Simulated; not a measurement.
# RbFe2As2 (I4/mmm): from the first guess to the electronic structure, part 2 of 2

Aim: bring RbFe2As2 (I4/mmm) to zero pressure, then compute its bands, density of states and charges.

DFT PBE, scalar-relativistic, plane waves, PAW. Earlier steps stand in the parts before.

### Step 4. The electronic structure

File input.yaml:

```yaml
crystal:
  lattice:
    - [-1.8609550204, 1.8609550204, 7.5101914622]
    - [1.8609550204, -1.8609550204, 7.5101914622]
    - [1.8609550204, 1.8609550204, -7.5101914622]
  atoms:
    - { symbol: Rb, position: [0.0, 0.0, 0.0] }
    - { symbol: Fe, position: [0.75, 0.25, 0.5], spin: 1.17 }
    - { symbol: Fe, position: [0.25, 0.75, 0.5], spin: 1.17 }
    - { symbol: As, position: [0.3455926888, 0.3455926888, 0.0] }
    - { symbol: As, position: [0.6544073112, 0.6544073112, 0.0] }
basis:
  ecutwfc: 300
  ecutrho_ratio: 4
kpoints:
  mp_grid: { grid: [6, 6, 6] }
  band_path:
    path:
      - [[0.0, 0.0, 0.0], [0.0, 0.0, 0.5], [0.25, 0.25, 0.25], [0.0, 0.5, 0.0], [0.0, 0.0, 0.0], [0.5, 0.5, -0.5], [0.26535005, 0.73464995, -0.26535005]]
      - [[-0.26535005, 0.26535005, 0.26535005], [0.0, 0.0, 0.0]]
      - [[0.0, 0.0, 0.5], [-0.0307001, 0.0307001, 0.5]]
      - [[0.5, 0.5, -0.0307001], [0.5, 0.5, -0.5]]
    npoints: 14
hamiltonian:
  xc: pbe
scf:
  occupations: { method: gaussian, width: 0.05 }
  lower_state_search: "off"
  n_extra_bands: 24
output:
  forces: true
  stress: true
  eigenvalues: true
  populations: true
  dos: { projected: true, de: 0.02, nscf_kmesh: { grid: [9, 9, 9] } }
  bader: true
magnetization:
  spin_polarized: true
checkpoint:
  read: start.run
  write: ck
  compress: false
  write_wavefunctions: false
  write_every: 100000
```

start.run is the folder with the converged state of an earlier run on this cell.

The run is started by

```bash
> dft run input.yaml --threads 1 --pin off --max-ram 2560MiB --backend cpu --events-out ev --progress --plain --runs-dir out
```

The program printed:

```text
Warning: basis.ecutwfc = 300 eV is below the records' recommended 420 eV, and the density's cutoff is lower with it unless basis.ecutrho_ratio is high enough to keep the records' density cutoff: compare with a run at a higher cutoff
Warning: basis.ecutrho_ratio = 4 (ecutrho = 1200 eV) is below the records' recommended 1680 eV
Warning: checkpoint.read: spin seed differs: saved a9af8e2b6786…, current 49c582f00e2c…; the loaded state replaces the seed-built initial guess (but the starting_ns of a DFT+U solve that opens without the state's occupation matrices), so the run may converge into the producing seed's basin, or, where the symmetry group that follows from this deck's starting moments and starting_ns does not hold the saved magnetisation, lose that magnetisation at its first build. Where atoms have moved since the state was saved, this difference can also decide whether moments are moved with them. A self-consistent run of this deck without the state starts from its starting moments and, under a DFT+U term, its starting_ns
Warning: RAYON_NUM_THREADS=1 ignored (pool sized by the plan → 1); use --threads N
basis.fft_grid_basis auto: the FFT boxes are laid along the combinations [[1, 0, 1], [0, 1, 1], [0, 0, 1]] of the cell's own vectors, 3.722, 3.722 and 7.958 Å long. The dense box has 24×24×45 points. Along the cell's own vectors, as sized, it would have 45×45×45, 3.52 times as many. Of the 16 symmetry operations that the crystal satisfies within crystal.symmetry.tolerance (time reversal apart; of a slab, those that keep its plane) the dense box along the cell's own vectors carries 16, and the one as laid loses 12 of those. basis.fft_grid_basis: typed keeps the cell's own vectors: state it where this run's energies or levels are differenced outside the engine with another run's, or held beside a run that keeps those vectors.
scf.n_extra_bands = 24 over 36 filled bands (N_el = 71.0): the run solves 60 bands
Engine: dft, x86_64-unknown-linux-gnu
Pseudopotentials: kind: paw
Pseudopotential: Rb, paw, valence charge 9, recommended cutoff 420 eV (normal), Rb.paw
Pseudopotential: Fe, paw, valence charge 16, recommended cutoff 420 eV (normal), Fe.paw
Pseudopotential: As, paw, valence charge 15, recommended cutoff 420 eV (normal), As.paw
Functional definition: PBE
  parameter kappa = 0.804
  parameter beta = 0.06672455060314922
  exchange = pbe_x(kappa = kappa, mu = beta*pi^2/3)
  correlation = pbe_c(beta = beta)
Crystal: 5 atoms, lattice volume = 104.036 Å³
Basis set: ecut = 300 eV, 1241 PW (Γ), FFT grids on a1+a3, a2+a3, a3, exchange–correlation on 48×48×90 points (8 copies of the dense FFT grid, shifted against one another)
Bands: 60, of which v1, the nominal top of the filled ones, is band 36 counted from 1 (35 counted from 0)
Symmetry: 16 space group operations
Space group: I4/mmm (ITA 139), of the structure as read, at distance tolerance 4.7e-5 Å
Magnetic group: BNS 139.531 (UNI 1191), of the structure as read, at distance tolerance 4.7e-5 Å
k-points: 30 of 216
Non-local potential: Rb, projectors of the file, l = 0: 3, l = 1: 2, l = 2: 2
Non-local potential: Fe, projectors of the file, l = 0: 3, l = 1: 2, l = 2: 3, l = 3: 1
Non-local potential: As, projectors of the file, l = 0: 2, l = 1: 2, l = 2: 3, l = 3: 1
PAW form: soft (Blöchl's): semilocal exchange-correlation on the pseudo side does not see the compensation charge
PAW one-centre angular grid: Rb, 110 points (default); XC on 64 Gauss nodes
PAW one-centre angular grid: Fe, 590 points (default); XC on 64 Gauss nodes
PAW one-centre angular grid: As, 590 points (default); XC on 64 Gauss nodes
Initial density: read from a saved state, or passed on in memory by an earlier SCF of this step, an earlier step, the calling program or the single point that the run made first
Stability of the state it starts from, as read at its close in the collinear treatment: not read negative (Ritz values of 1 − χ₀K, real part plus size of imaginary part, from 0.61 to 0.75, by its mixing steps under the symmetry group of the SCF that read it); its run was given moments
Starting moments: Σ|m| = 2.34 μB on 2 of 5 sites; this step starts from the density that it was given
Initial wavefunctions: pseudopotential atomic-orbital guess
Functional: x = pbe(κ = 0.804, μ = 0.2195149727645171), c = pbe(β = 0.06672455060314922)
iter 1 solved again at ethr=6.97e-7 eV; its pass at ethr=3.10e-3 eV (dr2=4.95e-4 eV) is discarded
SCF iter   1: F=—  HF=-21941.036917 eV  |F-HF|=—  |Δ(HF+E_count)|=         —  Δρ=1.14e-6 (↑1.14e-6 ↓1.02e-6)  dr2=2.52e-9  dr2_m=1.62e-11  M=1.841 μB ∫|m|=2.552 μB  β_m=0.30  ethr=6.97e-7  ⟨swp⟩=6.2  Hψ=24799  notcnv=0  defer=5
eigensolver tolerance schedule: the retry pair's looser diagonalisation over-reported the residual by 196696.67 of it (diagonalisation noise at an unbounded share of the residual, at the tolerance the schedule requests for it); recorded, not acted on — ethr = c·dr2/N_el stays at c = 1.0e-1
preconditioner: auto → Kerker (q_TF=auto, 2.560 Å⁻¹)  [metal: Δε(μ)=0.019 eV  Ē_g=13.209 eV  σ=0.050 eV  W_gap=0.21  n_scr=34 (ndim 8)  ℏωp=20.9 eV  f_vac=0.044  D(μ)=6.47/eV (n_scr^D=52)]
spin=Collinear: Kerker preconditioning applied to the charge; magnetization (m = ρ↑ − ρ↓) channel mixes plain (no charge-response kernel on spin).
SCF iter   2: F=—  HF=-21941.036916 eV  |F-HF|=—  |Δ(HF+E_count)|=   1.08e-6  Δρ=5.07e-7 (↑4.97e-7 ↓5.07e-7)  dr2=7.46e-10  dr2_m=1.73e-12  M=1.841 μB ∫|m|=2.552 μB  β_m=0.26  ethr=3.54e-12  ⟨swp⟩=9.4  Hψ=17193  notcnv=0
SCF iter   3: F=-21941.036916 eV  HF=-21941.036916 eV  |F-HF|=1.24e-10  |Δ(HF+E_count)|=  1.35e-10  Δρ=2.41e-7 (↑2.41e-7 ↓2.17e-7)  dr2=1.02e-10  dr2_m=1.36e-12  M=1.841 μB ∫|m|=2.552 μB  ethr=1.05e-12  ⟨swp⟩=1.0  Hψ=7550  notcnv=0
SCF 1 converged in 3 iterations: F = -21941.036916 eV  dr2 = 1.02e-10
NSCF: frozen V_eff on 130 k-points
NSCF: frozen V_eff on 75 k-points
SCF converged after 3 iterations
Magnetization: 1.8408 μB (36.4204 up, 34.5796 down)
Absolute magnetization: 2.5485 μB (∫|ρ↑−ρ↓|, with the PAW one-centre terms)
Spin contamination: 0.1002 ħ² per cell (⟨S²⟩ above its minimum at these occupations)
Per-site moments (μB) at R_I (Å): [(-0.013728799975077002, 1.4470027247168709), (1.059179054045237, 0.9695756666588528), (1.0591790540452373, 0.9695756666588528), (-0.07474281750476063, 0.9695756666588528), (-0.07474281750476097, 0.9695756666588531)]
Free energy (F): -21941.036916 eV
Harris-Foulkes:  -21941.036916 eV  (|F-HF|=1.24e-10)
Internal energy: -21941.028832 eV  (E = F + TS)
E sigma→0 (E₀):  -21941.032874 eV
Entropy (-TS):   -0.008084 eV (-1.617 meV/atom)
Fermi energy:    10.549394 eV
--- Per-component energies (eV) ---
  E_band       = -1169.693683
  E_kinetic    = 1108.306255
  E_local      = -13816.823985  (includes V_loc(G=0)·N_el)
  E_nonlocal   = -710.265379
  E_hartree    = 6530.196715
  E_xc         = -526.202796
  E_vxc        = -600.992646  (∫ρ·V_xc dr)
  E_paw        = -9039.835402  (= ΣΔE_a)
  E_vpaw       = -210.317852  (= ΣTr[D̂ρ^β])
  E_aug_tail   = 0.006574  (compensation charges beyond the density's cutoff)
  E_ewald      = -5486.410814
  E_smearing   = -0.008084  (= −TS)
  E_closure    = 0.000000  (closes the sum)
  Σ components = -21941.036916   (vs F -21941.036916, Δ=0.00e0)
--- Forces (eV/Å), atoms counted from 1 ---
  atom   1  Rb     0.00000000     0.00000000    -0.00000000
  atom   2  Fe    -0.00000000     0.00000000     0.00000000
  atom   3  Fe     0.00000000     0.00000000     0.00000000
  atom   4  As     0.00000000    -0.00000000     0.00049965
  atom   5  As     0.00000000     0.00000000    -0.00049965
  max |Σ_I F_I| component: 2.66e-18 eV/Å
--- Stress (GPa, compression-positive) ---
       -0.009366       0.000000       0.000000
        0.000000      -0.009366      -0.000000
        0.000000       0.000000       0.025025
  P = ⅓ Tr σ = 0.0021 GPa (0.021 kbar)
--- Band table (eV; the first three rows and the last of 60) ---
  k-point 0 ↑: bands = ["-77.0230", "-76.9935", "-43.2295", "-43.2295", "-43.1014", "-43.1014", "-42.8665", "-42.8396", "-24.9130", "-24.9092", "-24.8972", "-24.8970", "-24.8916", "-24.8916", "-24.8899", "-24.8899", "-24.8707", "-24.8683", "-17.2155", "-1.7223", "-1.6874", "-1.0396", "-1.0396", "0.0435", "5.5467", "6.2100", "6.9897", "6.9897", "7.5619", "8.4659", "8.4659", "9.3114", "9.5211", "9.7415", "10.4623", "10.4623", "10.8279", "11.6313", "13.3317", "13.3317", "13.3929", "13.7674", "14.6794", "15.7288", "16.6242", "17.2301", "17.2301", "18.0138", "19.4960", "20.8014", "20.8816", "20.8816", "21.5704", "21.8195", "21.8195", "22.5551", "22.9563", "24.1943", "24.1943", "24.5951"]
  k-point 1 ↑: bands = ["-77.0193", "-76.9969", "-43.2327", "-43.1922", "-43.1366", "-43.0975", "-42.8639", "-42.8392", "-24.9095", "-24.9094", "-24.8966", "-24.8965", "-24.8917", "-24.8903", "-24.8900", "-24.8897", "-24.8696", "-24.8666", "-17.1839", "-1.5861", "-1.5308", "-1.2114", "-0.9498", "-0.0009", "6.0334", "6.4877", "6.5597", "7.1925", "7.5486", "7.8371", "8.2204", "9.3986", "9.4046", "9.5031", "9.5515", "9.6930", "11.2156", "11.7480", "11.8460", "11.9991", "14.5728", "15.2186", "16.0273", "16.2970", "17.2114", "17.3167", "17.3234", "18.4389", "18.6079", "19.3117", "19.3891", "20.9590", "21.2002", "21.8512", "22.1191", "22.3465", "25.2196", "25.4403", "25.8282", "25.9726"]
  k-point 2 ↑: bands = ["-77.0117", "-77.0042", "-43.2429", "-43.2093", "-43.1235", "-43.0916", "-42.8560", "-42.8446", "-24.9086", "-24.9076", "-24.8981", "-24.8978", "-24.8925", "-24.8915", "-24.8896", "-24.8889", "-24.8685", "-24.8668", "-17.1217", "-1.6613", "-1.5341", "-1.2073", "-0.3045", "0.0170", "5.7124", "6.0884", "7.2375", "7.2817", "7.5506", "7.8462", "8.3168", "8.5867", "8.7480", "8.9122", "9.1744", "9.5433", "10.4495", "10.9820", "11.2361", "11.6976", "14.5561", "14.9612", "15.1702", "15.2474", "16.6436", "16.9484", "18.5446", "20.0063", "20.1740", "20.9116", "21.5245", "21.6999", "22.2197", "22.4571", "22.7336", "23.0488", "23.2851", "23.8441", "26.7404", "27.4001"]
  k-point 29 ↓: bands = ["-75.8019", "-75.7709", "-41.9898", "-41.9898", "-41.8548", "-41.8548", "-41.7779", "-41.7460", "-24.9289", "-24.9260", "-24.9157", "-24.9148", "-24.9084", "-24.9084", "-24.9076", "-24.9076", "-24.8904", "-24.8896", "-17.2232", "-2.1986", "-1.0474", "-1.0474", "-0.8055", "-0.5796", "6.1533", "6.3390", "7.6130", "7.6130", "8.1398", "8.8714", "8.8714", "10.0690", "10.1260", "10.3468", "11.2281", "11.3498", "11.3498", "11.5863", "13.5602", "13.5602", "13.9556", "15.0345", "15.4527", "15.4737", "16.5548", "17.8400", "18.3890", "18.3890", "18.7011", "18.7011", "19.4609", "19.7873", "20.8558", "23.5843", "24.1390", "24.2402", "24.2402", "24.7140", "24.8475", "25.0021"]
--- Löwdin populations: 5 sites ---
  site symbol       q [e]    m [muB]
     0     Rb      8.2545    -0.0137
     1     Fe     15.6272     1.1094
     2     Fe     15.6272     1.1094
     3     As     15.4905    -0.1632
     4     As     15.4905    -0.1632
  spilling = 0.007182 (of n_electrons = 71.000000)
--- Bader charges: 5 sites ---
  site symbol  charge [e]  shift [e]    m [muB]
     0     Rb      0.7329     0.0000    -0.0238
     1     Fe      0.3451     0.0024     1.0928
     2     Fe      0.3451     0.0024     1.0928
     3     As     -0.7115     0.0024    -0.1604
     4     As     -0.7115     0.0024    -0.1604
  estimated error of the sums over rays = 5.6e-4 e
```

It took 76 s on 1 thread of Intel Xeon Platinum 8488C (Sapphire Rapids), shared host; peak memory 0.76 GiB.

Read off: volume 20.807 Å³/atom, pressure 0.00 GPa, no gap, moments in the atoms' spheres Fe 1.06; As -0.07 μB.

Band energies at the corners of the path (eV from the Fermi level), the three nearest on each side:

```tsv
point	filled	empty
Γ ↑	-0.81 -0.09 -0.09	0.28 1.08 2.78
X ↑	-1.15 -0.97 -0.97	0.66 0.76 3.33
P ↑	-1.22 -0.97 -0.97	0.72 0.72 3.53
N ↑	-1.66 -1.28 -1.27	0.66 0.83 2.03
M ↑	-0.62 -0.03 -0.03	0.27 2.57 2.57
S ↑	-1.63 -1.27 -1.27	0.62 0.99 1.94
S0 ↑	-1.63 -1.27 -1.27	0.62 0.99 1.94
R ↑	-1.08 -0.97 -0.92	0.67 0.76 3.38
G ↑	-1.08 -0.97 -0.92	0.67 0.76 3.38
Γ ↓	-1.72 -0.85 -0.46	0.69 0.76 0.76
X ↓	-1.37 -0.10 -0.02	0.30 0.30 1.26
P ↓	-1.38 -0.06 -0.06	0.30 0.30 1.33
N ↓	-0.58 -0.46 -0.45	1.22 1.47 2.42
M ↓	-0.48 -0.42 -0.20	0.68 0.80 0.80
S ↓	-0.56 -0.49 -0.39	1.19 1.63 2.34
S0 ↓	-0.56 -0.49 -0.39	1.19 1.63 2.34
R ↓	-1.46 -1.36 -0.10	0.01 0.30 0.32
G ↓	-1.46 -1.36 -0.10	0.01 0.30 0.32
```

Bands that cross the Fermi level on the path (counted from 0), with the number of crossings: 36 ↑: 6, 37 ↑: 3, 33 ↓: 4, 34 ↓: 7, 35 ↓: 7.

The density of states, summed over windows 1 eV wide (Fermi level at zero):

```tsv
from	to	up	down	Fe 3d	As 4p
-7	-6	0.00	0.00	0.00	0.00
-6	-5	0.00	0.00	0.00	0.00
-5	-4	1.98	1.69	0.88	2.01
-4	-3	2.39	1.46	1.71	1.91
-3	-2	2.81	2.71	3.06	2.23
-2	-1	3.49	1.83	4.47	0.59
-1	0	1.67	2.77	3.68	0.51
0	1	1.86	2.17	2.85	0.89
1	2	1.31	2.42	2.00	1.34
2	3	0.47	0.89	0.48	0.72
3	4	0.69	0.68	0.09	0.14
4	5	1.19	1.16	0.10	0.16
5	6	2.09	2.09	0.12	0.21
```

The projection uses the shells of the potentials' files: it has no valence p orbitals on Rb, Fe, nor d on Rb, so such weight is missing from the shares.

Spin moments on the atoms, as numbers (put along z; the direction is arbitrary without spin–orbit coupling):

```tsv
atom	x (μB)	y (μB)	z (μB)
Fe2	0.00	0.00	1.06
Fe3	0.00	0.00	1.06
As4	0.00	0.00	-0.07
As5	0.00	0.00	-0.07
```

### Step 5. What came out

The summary covers parts 1 to 2. Changes of volume or cell count from the first structure of part 1.

| quantity | value |
| --- | --- |
| space group | I4/mmm (No. 139) |
| conventional cell | a = 3.722 Å, b = 3.722 Å, c = 15.020 Å, α = 90.00°, β = 90.00°, γ = 90.00° |
| volume | 20.807 Å³/atom |
| pressure | 0.00 GPa |
| gap | none (metal) |
| states at the Fermi level | about 3.7 (mean within 0.5 eV; 5.8 at the level itself) per eV per cell |
| spin moments in spheres | Fe 1.06; As -0.07 μB |
| Bader charges | Rb +0.73; Fe +0.35; As -0.71 e |

From the first run shown, the volume went from 21.68 to 20.81 Å³/atom (-4.0 %) in one relaxation, where the pressure is zero within 0.01 GPa. Only this one magnetic order is considered here. Bands cross the Fermi level, so it is a metal at this level; the largest share of the states at the Fermi level is Fe 3d (87 % of the projected weight). The Bader partition leaves Rb most positive, at +0.73 e. A measured lattice constant a of RbFe2As2 is 3.872 Å (300 K; “Quantum criticality in AFe2As2 with A = K, Rb, and Cs suppresses superconductivity”, 2015, arxiv:1510.01857); the calculated 3.722 Å misses it by -3.9 %. 2 values of this kind are on record (3.871 to 3.872 Å); this one was drawn at random, those with a stated uncertainty first. The calculation is for 0 K without zero-point motion. Against the measured lattice constant c of RbFe2As2, 14.46 Å (300 K; “Quantum criticality in AFe2As2 with A = K, Rb, and Cs suppresses superconductivity”, 2015, arxiv:1510.01857), the calculated 15.020 Å is off by +3.9 %. 2 values of this kind are on record (14.46 to 14.464 Å); this one was drawn at random, those with a stated uncertainty first.

These runs use a low cutoff (300 eV) and a coarse mesh on purpose, to show what cheap settings give: their numbers aren't properties of the material.
